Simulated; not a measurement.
# Si7Ge: Ga on a Si site

What does Ga on a Si site do to the electrons of Si7Ge (P-43m host)? The defect is relaxed in a supercell and its densities are compared with the perfect crystal's.

Computed with an electronic-structure code (DFT PBE, scalar-relativistic, plane waves, PAW, unless a step's input says otherwise).

## 1. Starting point

Symmetry: P-43m, No. 215, cubic system. The conventional cell has a = 5.465 Å, b = 5.465 Å, c = 5.465 Å, α = 90.00°, β = 90.00°, γ = 90.00°. Around Si (site symmetry 3m) lie 3 Si at 2.36 Å and 1 Ge at 2.39 Å. Around Si (site symmetry -42m) lie 4 Si at 2.36 Å. Around Ge (site symmetry -43m) lie 4 Si at 2.39 Å.

Structure file:

```
CELL_PARAMETERS angstrom
10.93079 0.00000 0.00000
0.00000 10.93079 0.00000
0.00000 0.00000 10.93079
ATOMIC_POSITIONS crystal
Si 0.12631 0.12631 0.12631
Si 0.12631 0.12631 0.62631
Si 0.12631 0.62631 0.12631
Si 0.12631 0.62631 0.62631
Si 0.62631 0.12631 0.12631
Si 0.62631 0.12631 0.62631
Si 0.62631 0.62631 0.12631
Si 0.62631 0.62631 0.62631
Si 0.00000 0.25000 0.25000
Si 0.00000 0.25000 0.75000
Si 0.00000 0.75000 0.25000
Si 0.00000 0.75000 0.75000
Si 0.50000 0.25000 0.25000
Si 0.50000 0.25000 0.75000
Si 0.50000 0.75000 0.25000
Si 0.50000 0.75000 0.75000
Si 0.25000 0.25000 0.00000
Si 0.25000 0.25000 0.50000
Si 0.25000 0.75000 0.00000
Si 0.25000 0.75000 0.50000
Si 0.75000 0.25000 0.00000
Si 0.75000 0.25000 0.50000
Si 0.75000 0.75000 0.00000
Si 0.75000 0.75000 0.50000
Si 0.25000 0.00000 0.25000
Si 0.25000 0.00000 0.75000
Si 0.25000 0.50000 0.25000
Si 0.25000 0.50000 0.75000
Si 0.75000 0.00000 0.25000
Si 0.75000 0.00000 0.75000
Si 0.75000 0.50000 0.25000
Si 0.75000 0.50000 0.75000
Si 0.37369 0.12631 0.37369
Si 0.37369 0.12631 0.87369
Si 0.37369 0.62631 0.37369
Si 0.37369 0.62631 0.87369
Si 0.87369 0.12631 0.37369
Si 0.87369 0.12631 0.87369
Si 0.87369 0.62631 0.37369
Si 0.87369 0.62631 0.87369
Si 0.37369 0.37369 0.12631
Si 0.37369 0.37369 0.62631
Si 0.37369 0.87369 0.12631
Si 0.37369 0.87369 0.62631
Si 0.87369 0.37369 0.12631
Si 0.87369 0.37369 0.62631
Si 0.87369 0.87369 0.12631
Si 0.87369 0.87369 0.62631
Si 0.12631 0.37369 0.37369
Si 0.12631 0.37369 0.87369
Si 0.12631 0.87369 0.37369
Si 0.12631 0.87369 0.87369
Si 0.62631 0.37369 0.37369
Si 0.62631 0.37369 0.87369
Si 0.62631 0.87369 0.37369
Si 0.62631 0.87369 0.87369
Ge 0.00000 0.00000 0.00000
Ge 0.00000 0.00000 0.50000
Ge 0.00000 0.50000 0.00000
Ge 0.00000 0.50000 0.50000
Ge 0.50000 0.00000 0.00000
Ge 0.50000 0.00000 0.50000
Ge 0.50000 0.50000 0.00000
Ge 0.50000 0.50000 0.50000
```

The runs take a perfect supercell of 64 atoms; the defect goes to fractional position (0.126, 0.126, 0.126).

## 2. The perfect supercell

input.yaml

```yaml
crystal:
  lattice:
    - [10.93079, 0.0, 0.0]
    - [0.0, 10.93079, 0.0]
    - [0.0, 0.0, 10.93079]
  atoms:
    - { symbol: Si, position: [0.126308, 0.126308, 0.126308] }
    - { symbol: Si, position: [0.126308, 0.126308, 0.626308] }
    - { symbol: Si, position: [0.126308, 0.626308, 0.126308] }
    - { symbol: Si, position: [0.126308, 0.626308, 0.626308] }
    - { symbol: Si, position: [0.626308, 0.126308, 0.126308] }
    - { symbol: Si, position: [0.626308, 0.126308, 0.626308] }
    - { symbol: Si, position: [0.626308, 0.626308, 0.126308] }
    - { symbol: Si, position: [0.626308, 0.626308, 0.626308] }
    - { symbol: Si, position: [0.0, 0.25, 0.25] }
    - { symbol: Si, position: [0.0, 0.25, 0.75] }
    - { symbol: Si, position: [0.0, 0.75, 0.25] }
    - { symbol: Si, position: [0.0, 0.75, 0.75] }
    - { symbol: Si, position: [0.5, 0.25, 0.25] }
    - { symbol: Si, position: [0.5, 0.25, 0.75] }
    - { symbol: Si, position: [0.5, 0.75, 0.25] }
    - { symbol: Si, position: [0.5, 0.75, 0.75] }
    - { symbol: Si, position: [0.25, 0.25, 0.0] }
    - { symbol: Si, position: [0.25, 0.25, 0.5] }
    - { symbol: Si, position: [0.25, 0.75, 0.0] }
    - { symbol: Si, position: [0.25, 0.75, 0.5] }
    - { symbol: Si, position: [0.75, 0.25, 0.0] }
    - { symbol: Si, position: [0.75, 0.25, 0.5] }
    - { symbol: Si, position: [0.75, 0.75, 0.0] }
    - { symbol: Si, position: [0.75, 0.75, 0.5] }
    - { symbol: Si, position: [0.25, 0.0, 0.25] }
    - { symbol: Si, position: [0.25, 0.0, 0.75] }
    - { symbol: Si, position: [0.25, 0.5, 0.25] }
    - { symbol: Si, position: [0.25, 0.5, 0.75] }
    - { symbol: Si, position: [0.75, 0.0, 0.25] }
    - { symbol: Si, position: [0.75, 0.0, 0.75] }
    - { symbol: Si, position: [0.75, 0.5, 0.25] }
    - { symbol: Si, position: [0.75, 0.5, 0.75] }
    - { symbol: Si, position: [0.373692, 0.126308, 0.373692] }
    - { symbol: Si, position: [0.373692, 0.126308, 0.873692] }
    - { symbol: Si, position: [0.373692, 0.626308, 0.373692] }
    - { symbol: Si, position: [0.373692, 0.626308, 0.873692] }
    - { symbol: Si, position: [0.873692, 0.126308, 0.373692] }
    - { symbol: Si, position: [0.873692, 0.126308, 0.873692] }
    - { symbol: Si, position: [0.873692, 0.626308, 0.373692] }
    - { symbol: Si, position: [0.873692, 0.626308, 0.873692] }
    - { symbol: Si, position: [0.373692, 0.373692, 0.126308] }
    - { symbol: Si, position: [0.373692, 0.373692, 0.626308] }
    - { symbol: Si, position: [0.373692, 0.873692, 0.126308] }
    - { symbol: Si, position: [0.373692, 0.873692, 0.626308] }
    - { symbol: Si, position: [0.873692, 0.373692, 0.126308] }
    - { symbol: Si, position: [0.873692, 0.373692, 0.626308] }
    - { symbol: Si, position: [0.873692, 0.873692, 0.126308] }
    - { symbol: Si, position: [0.873692, 0.873692, 0.626308] }
    - { symbol: Si, position: [0.126308, 0.373692, 0.373692] }
    - { symbol: Si, position: [0.126308, 0.373692, 0.873692] }
    - { symbol: Si, position: [0.126308, 0.873692, 0.373692] }
    - { symbol: Si, position: [0.126308, 0.873692, 0.873692] }
    - { symbol: Si, position: [0.626308, 0.373692, 0.373692] }
    - { symbol: Si, position: [0.626308, 0.373692, 0.873692] }
    - { symbol: Si, position: [0.626308, 0.873692, 0.373692] }
    - { symbol: Si, position: [0.626308, 0.873692, 0.873692] }
    - { symbol: Ge, position: [0.0, 0.0, 0.0] }
    - { symbol: Ge, position: [0.0, 0.0, 0.5] }
    - { symbol: Ge, position: [0.0, 0.5, 0.0] }
    - { symbol: Ge, position: [0.0, 0.5, 0.5] }
    - { symbol: Ge, position: [0.5, 0.0, 0.0] }
    - { symbol: Ge, position: [0.5, 0.0, 0.5] }
    - { symbol: Ge, position: [0.5, 0.5, 0.0] }
    - { symbol: Ge, position: [0.5, 0.5, 0.5] }
basis:
  ecutwfc: 420
  fft_grid_basis: typed
kpoints:
  mp_grid: { grid: [1, 1, 1] }
hamiltonian:
  xc: pbe
  pseudopotentials: { kind: paw }
scf:
  occupations: { method: gaussian, width: 0.05 }
output:
  forces: true
  stress: false
  eigenvalues: true
  bader: false
  write_density: true
  volumetric_format: npy
```

Started as:

```
$ dft run input.yaml --threads 8 --pin off --max-ram 16384MiB --backend cpu --events-out ev --progress --plain --runs-dir out
```

The log of the run (excerpt; [...] marks lines left out):

```text
Warning: RAYON_NUM_THREADS=8 ignored (pool sized by the plan → 8); use --threads N
[...]
Pseudopotentials: kind: paw
Pseudopotential: Si, paw, valence charge 4, recommended cutoff 420 eV (normal), Si.paw
Pseudopotential: Ge, paw, valence charge 14, recommended cutoff 420 eV (normal), Ge.paw
Functional definition: PBE
[...]
Crystal: 64 atoms, lattice volume = 1306.035 Å³
Basis set: ecut = 420 eV, 25533 PW (Γ), exchange–correlation on 150×150×150 points (8 copies of the dense FFT grid, shifted against one another)
Bands: 232, of which v1, the nominal top of the filled ones, is band 168 counted from 1 (167 counted from 0)
Symmetry: 192 space group operations
[...]
SCF iter   8: F=-69957.645188 eV  HF=-69957.645188 eV  |F-HF|=1.22e-8  |Δ(HF+E_count)|=   4.06e-7  Δρ=1.01e-6  dr2=1.03e-8  ethr=2.98e-11  ⟨swp⟩=8.0  Hψ=910  notcnv=0
[...]
SCF converged after 8 iterations
Free energy (F): -69957.645188 eV
[...]
E sigma→0 (E₀):  -69957.645188 eV
Entropy (-TS):   -0.000000 eV (-0.000 meV/atom)
Fermi energy:    6.759954 eV
[...]
--- Forces (eV/Å), atoms counted from 1 ---
  atom   1  Si     0.03369744     0.03369744     0.03369744
  atom   2  Si     0.03369744     0.03369744     0.03369744
  atom   3  Si     0.03369744     0.03369744     0.03369744
  atom   4  Si     0.03369744     0.03369744     0.03369744
  atom   5  Si     0.03369744     0.03369744     0.03369744
  atom   6  Si     0.03369744     0.03369744     0.03369744
  atom   7  Si     0.03369744     0.03369744     0.03369744
  atom   8  Si     0.03369744     0.03369744     0.03369744
[...]
--- Band table (eV) ---
[...]
```

Run time: 3.7 s. Hardware: 8 threads of Intel Xeon Platinum 8259CL at 2.50GHz (Skylake/Cascade Lake), shared host; peak memory 1.3 GiB.

## 3. Relaxing the defect cell

Atoms within 3.2 Å of the site are nudged at random by about 0.03 Å, and the nearest get small starting moments, so that symmetry and spin can break.

input.yaml: that of step 2 with these lines changed.

```diff
@@ -6,3 +6,3 @@
   atoms:
-    - { symbol: Si, position: [0.126308, 0.126308, 0.126308] }
+    - { symbol: Ga, position: [0.126583876, 0.1267834242, 0.1249386336], spin: 0.5 }
     - { symbol: Si, position: [0.126308, 0.126308, 0.626308] }
@@ -14,3 +14,3 @@
     - { symbol: Si, position: [0.626308, 0.626308, 0.626308] }
-    - { symbol: Si, position: [0.0, 0.25, 0.25] }
+    - { symbol: Si, position: [0.0010141839, 0.2467976012, 0.2536986101], spin: 0.5 }
     - { symbol: Si, position: [0.0, 0.25, 0.75] }
@@ -22,3 +22,3 @@
     - { symbol: Si, position: [0.5, 0.75, 0.75] }
-    - { symbol: Si, position: [0.25, 0.25, 0.0] }
+    - { symbol: Si, position: [0.2512382845, 0.2476678675, 0.0046965958], spin: 0.5 }
     - { symbol: Si, position: [0.25, 0.25, 0.5] }
@@ -30,3 +30,3 @@
     - { symbol: Si, position: [0.75, 0.75, 0.5] }
-    - { symbol: Si, position: [0.25, 0.0, 0.25] }
+    - { symbol: Si, position: [0.2507075113, -0.0012929503, 0.2496138542], spin: 0.5 }
     - { symbol: Si, position: [0.25, 0.0, 0.75] }
@@ -62,3 +62,3 @@
     - { symbol: Si, position: [0.626308, 0.873692, 0.873692] }
-    - { symbol: Ge, position: [0.0, 0.0, 0.0] }
+    - { symbol: Ge, position: [-0.0028924221, -0.0035641942, 0.002250271], spin: 0.5 }
     - { symbol: Ge, position: [0.0, 0.0, 0.5] }
@@ -70,2 +70,4 @@
     - { symbol: Ge, position: [0.5, 0.5, 0.5] }
+magnetization:
+  spin_polarized: true
 basis:
@@ -83,5 +85,10 @@
   stress: false
-  eigenvalues: true
+  eigenvalues: false
   bader: false
-  write_density: true
+  write_density: false
   volumetric_format: npy
+  populations: true
+relax:
+  adjacent_minimum: "off"
+  max_steps: 30
+  f_tol: 0.05
```

Started as:

```
$ dft run input.yaml --threads 8 --pin off --max-ram 16384MiB --backend cpu --events-out ev --progress --plain --runs-dir out
```

The log of the run:

```text
settings of this run that can trade accuracy for cost: output.eigenvalues: false. Do not mix this run's numbers with those of runs without the same settings; the input reference describes each key
Warning: RAYON_NUM_THREADS=8 ignored (pool sized by the plan → 8); use --threads N
Engine: dft, x86_64-unknown-linux-gnu
[... 1 set-up line as earlier in the session ...]
Pseudopotential: Ga, paw, valence charge 13, recommended cutoff 420 eV (normal), Ga.paw
[... 3 set-up lines as earlier in the session ...]
  parameter kappa = 0.804
  parameter beta = 0.06672455060314922
  exchange = pbe_x(kappa = kappa, mu = beta*pi^2/3)
  correlation = pbe_c(beta = beta)
Crystal: 64 atoms, lattice volume = 1306.035 Å³
Basis set: ecut = 420 eV, 25533 PW (Γ), exchange–correlation on 150×150×150 points (8 copies of the dense FFT grid, shifted against one another)
Bands: 238, of which v1, the nominal top of the filled ones, is band 173 counted from 1 (172 counted from 0)
Symmetry: 1 space group operations
Space group: P1 (ITA 1), of the structure as read, at distance tolerance 1.1e-4 Å
Magnetic group: BNS 1.1 (UNI 1), of the structure as read, at distance tolerance 1.1e-4 Å
k-points: 1
Non-local potential: Ga, projectors of the file, l = 0: 2, l = 1: 2, l = 2: 3, l = 3: 1
Non-local potential: Si, projectors of the file, l = 0: 2, l = 1: 2, l = 2: 2
Non-local potential: Ge, projectors of the file, l = 0: 2, l = 1: 2, l = 2: 3, l = 3: 1
PAW form: soft (Blöchl's): semilocal exchange-correlation on the pseudo side does not see the compensation charge
PAW one-centre angular grid: Ga, 590 points (default); XC on 64 Gauss nodes
PAW one-centre angular grid: Si, 110 points (default); XC on 64 Gauss nodes
PAW one-centre angular grid: Ge, 590 points (default); XC on 64 Gauss nodes
Initial density: superposition of atomic densities (chi_scale 0.1, normalization cell)
Starting moments: Σ|m| = 2.5 μB on 5 of 64 sites
Initial wavefunctions: pseudopotential atomic-orbital guess
Functional: x = pbe(κ = 0.804, μ = 0.2195149727645171), c = pbe(β = 0.06672455060314922)
SCF iter   1: F=—  HF=-73109.535060 eV  |F-HF|=—  |Δ(HF+E_count)|=         —  Δρ=2.49e-2 (↑2.49e-2 ↓2.49e-2)  dr2=2.61e1  dr2_m=1.03e0  M=0.778 μB ∫|m|=0.898 μB  β_m=0.30  ethr=3.10e-3  ⟨swp⟩=7.0  Hψ=2253  notcnv=0  defer=35
preconditioner: auto → Kerker (q_TF=auto, 2.185 Å⁻¹)  [metal: Δε(μ)=0.030 eV  Ē_g=8.456 eV  σ=0.050 eV  W_gap=0.32  n_scr=250 (ndim 8)  ℏωp=16.7 eV  f_vac=0.000  D(μ)=27.68/eV (n_scr^D=170)]
spin=Collinear: Kerker preconditioning applied to the charge; magnetization (m = ρ↑ − ρ↓) channel mixes plain (no charge-response kernel on spin).
SCF iter   2: F=—  HF=-73107.555752 eV  |F-HF|=—  |Δ(HF+E_count)|=    1.98e0  Δρ=1.92e-2 (↑1.90e-2 ↓1.92e-2)  dr2=1.66e1  dr2_m=5.18e-1  M=0.707 μB ∫|m|=0.804 μB  β_m=0.30  ethr=3.10e-3  ⟨swp⟩=1.0  Hψ=548  notcnv=0  defer=36
SCF iter   3: F=—  HF=-73103.927157 eV  |F-HF|=—  |Δ(HF+E_count)|=    3.63e0  Δρ=6.10e-3 (↑5.27e-3 ↓6.10e-3)  dr2=6.01e-1  dr2_m=2.58e-1  M=0.650 μB ∫|m|=0.718 μB  β_m=0.30  ethr=3.10e-3  ⟨swp⟩=2.0  Hψ=618  notcnv=0  defer=36
SCF iter   4: F=—  HF=-73103.983999 eV  |F-HF|=—  |Δ(HF+E_count)|=   5.68e-2  Δρ=4.25e-3 (↑3.91e-3 ↓4.25e-3)  dr2=3.68e-1  dr2_m=1.29e-1  M=0.586 μB ∫|m|=0.641 μB  β_m=0.30  ethr=1.74e-4  ⟨swp⟩=2.0  Hψ=502  notcnv=0  defer=118
SCF iter   5: F=—  HF=-73104.189666 eV  |F-HF|=—  |Δ(HF+E_count)|=   2.06e-1  Δρ=2.56e-3 (↑2.56e-3 ↓2.32e-3)  dr2=3.63e-2  dr2_m=6.50e-2  M=0.532 μB ∫|m|=0.585 μB  β_m=0.30  ethr=1.07e-4  ⟨swp⟩=2.0  Hψ=636  notcnv=0  defer=118
SCF iter   6: F=—  HF=-73104.223490 eV  |F-HF|=—  |Δ(HF+E_count)|=   3.38e-2  Δρ=1.70e-3 (↑1.70e-3 ↓1.68e-3)  dr2=8.82e-3  dr2_m=3.29e-2  M=0.487 μB ∫|m|=0.534 μB  β_m=0.30  ethr=1.05e-5  ⟨swp⟩=2.0  Hψ=773  notcnv=0  defer=118
[... 158 lines left out ...]
    - { symbol: Si, position: [0.3735133483033233, 0.3732624381785623, 0.6258540907630651] }
    - { symbol: Si, position: [0.3742516008644769, 0.8725203824837247, 0.12745372058073384] }
    - { symbol: Si, position: [0.37386355875682065, 0.8737397855246388, 0.6264393233177452] }
    - { symbol: Si, position: [0.8727553107788383, 0.37418526992561385, 0.1276769353663882] }
    - { symbol: Si, position: [0.8738962735373313, 0.3736191454847169, 0.626508589153114] }
    - { symbol: Si, position: [0.8740788367700677, 0.8738569079032961, 0.12543198983137696] }
    - { symbol: Si, position: [0.8741205091024186, 0.8739250490691644, 0.6263713493028602] }
    - { symbol: Si, position: [0.1246484424064473, 0.37408497014320014, 0.3743064779104094] }
    - { symbol: Si, position: [0.12762156870340868, 0.37403579361563716, 0.8728851734280433] }
    - { symbol: Si, position: [0.12737977621125762, 0.8723746660017441, 0.3744617118090662] }
    - { symbol: Si, position: [0.12539908658220608, 0.8737463547399903, 0.8740693439322039] }
    - { symbol: Si, position: [0.6257351077389032, 0.37312438398592357, 0.37361011975996056] }
    - { symbol: Si, position: [0.6264432042299674, 0.37345919841399366, 0.8740100603508277] }
    - { symbol: Si, position: [0.6263528764111942, 0.8736457566525906, 0.37389611880024864] }
    - { symbol: Si, position: [0.626219867344621, 0.8738641143569449, 0.8743168765321119] }
    - { symbol: Ge, position: [-0.00019510830390867887, -0.0006887553997583681, -0.0003575888963126032] }
    - { symbol: Ge, position: [2.1748476449581386e-5, 0.00016131056843002878, 0.49899636123677] }
    - { symbol: Ge, position: [0.0001349612065447342, 0.49893187338848016, 0.0001450588485638018] }
    - { symbol: Ge, position: [0.00022518026722013313, 0.5008743957480447, 0.5009595834150747] }
    - { symbol: Ge, position: [0.4988938775020922, 0.00020811597789437483, 9.780140136462003e-5] }
    - { symbol: Ge, position: [0.5007987926971235, 0.0003078406047882772, 0.500766522430065] }
    - { symbol: Ge, position: [0.5009814471034377, 0.5008694923750362, 0.00021658413161126317] }
    - { symbol: Ge, position: [0.4998143453220666, 0.4998126726619572, 0.4998262961963105] }
--- Löwdin populations: 64 sites ---
  site symbol       q [e]    m [muB]
     0     Ga     13.2128    -0.0000
     1     Si      3.9416    -0.0000
     2     Si      3.9416    -0.0000
     3     Si      3.9471    -0.0000
     4     Si      3.9415    -0.0000
     5     Si      3.9463    -0.0000
     6     Si      3.9471    -0.0000
     7     Si      3.9431    -0.0000
     8     Si      3.9761    -0.0000
     9     Si      3.9567    -0.0000
    10     Si      3.9565    -0.0000
    11     Si      3.9516    -0.0000
    12     Si      3.9568    -0.0000
    13     Si      3.9573    -0.0000
    14     Si      3.9567    -0.0000
    15     Si      3.9550    -0.0000
    16     Si      3.9764    -0.0000
    17     Si      3.9569    -0.0000
    18     Si      3.9566    -0.0000
    19     Si      3.9569    -0.0000
    20     Si      3.9568    -0.0000
    21     Si      3.9574    -0.0000
    22     Si      3.9516    -0.0000
    23     Si      3.9551    -0.0000
    24     Si      3.9758    -0.0000
    25     Si      3.9576    -0.0000
    26     Si      3.9575    -0.0000
    27     Si      3.9579    -0.0000
    28     Si      3.9576    -0.0000
    29     Si      3.9525    -0.0000
    30     Si      3.9579    -0.0000
    31     Si      3.9558    -0.0000
    32     Si      3.9303    -0.0000
    33     Si      3.9351    -0.0000
    34     Si      3.9408    -0.0000
    35     Si      3.9419    -0.0000
    36     Si      3.9351    -0.0000
    37     Si      3.9395    -0.0000
    38     Si      3.9419    -0.0000
    39     Si      3.9430    -0.0000
    40     Si      3.9299    -0.0000
    41     Si      3.9398    -0.0000
    42     Si      3.9344    -0.0000
    43     Si      3.9412    -0.0000
    44     Si      3.9342    -0.0000
    45     Si      3.9409    -0.0000
    46     Si      3.9391    -0.0000
    47     Si      3.9422    -0.0000
    48     Si      3.9300    -0.0000
    49     Si      3.9342    -0.0000
    50     Si      3.9345    -0.0000
    51     Si      3.9392    -0.0000
    52     Si      3.9399    -0.0000
    53     Si      3.9409    -0.0000
    54     Si      3.9412    -0.0000
    55     Si      3.9423    -0.0000
    56     Ge     14.0531    -0.0001
    57     Ge     14.0592    -0.0000
    58     Ge     14.0590    -0.0000
    59     Ge     14.0593    -0.0000
    60     Ge     14.0593    -0.0000
    61     Ge     14.0584    -0.0000
    62     Ge     14.0593    -0.0000
    63     Ge     14.0592    -0.0000
  spilling = 0.006358 (of n_electrons = 345.000000)
settings of this run that can trade accuracy for cost: output.eigenvalues: false. Do not mix this run's numbers with those of runs without the same settings; the input reference describes each key
```

Wall time 56 s (8 threads of Intel Xeon Platinum 8259CL at 2.50GHz (Skylake/Cascade Lake), shared host); peak memory 2.2 GiB.

| step | energy from step 1 (eV) | largest force component (eV/Å) |
| --- | --- | --- |
| 1 | 0.000 | 0.855 |
| 2 | -0.092 | 0.233 |
| 3 | -0.101 | 0.060 |
| 4 | -0.103 | 0.048 |
| 5 | 0.125 | 0.789 |
| 6 | -0.106 | 0.050 |
| 7 | -0.009 | 0.467 |
| 8 | -0.109 | 0.046 |

(Continued in part 2 of 3.)
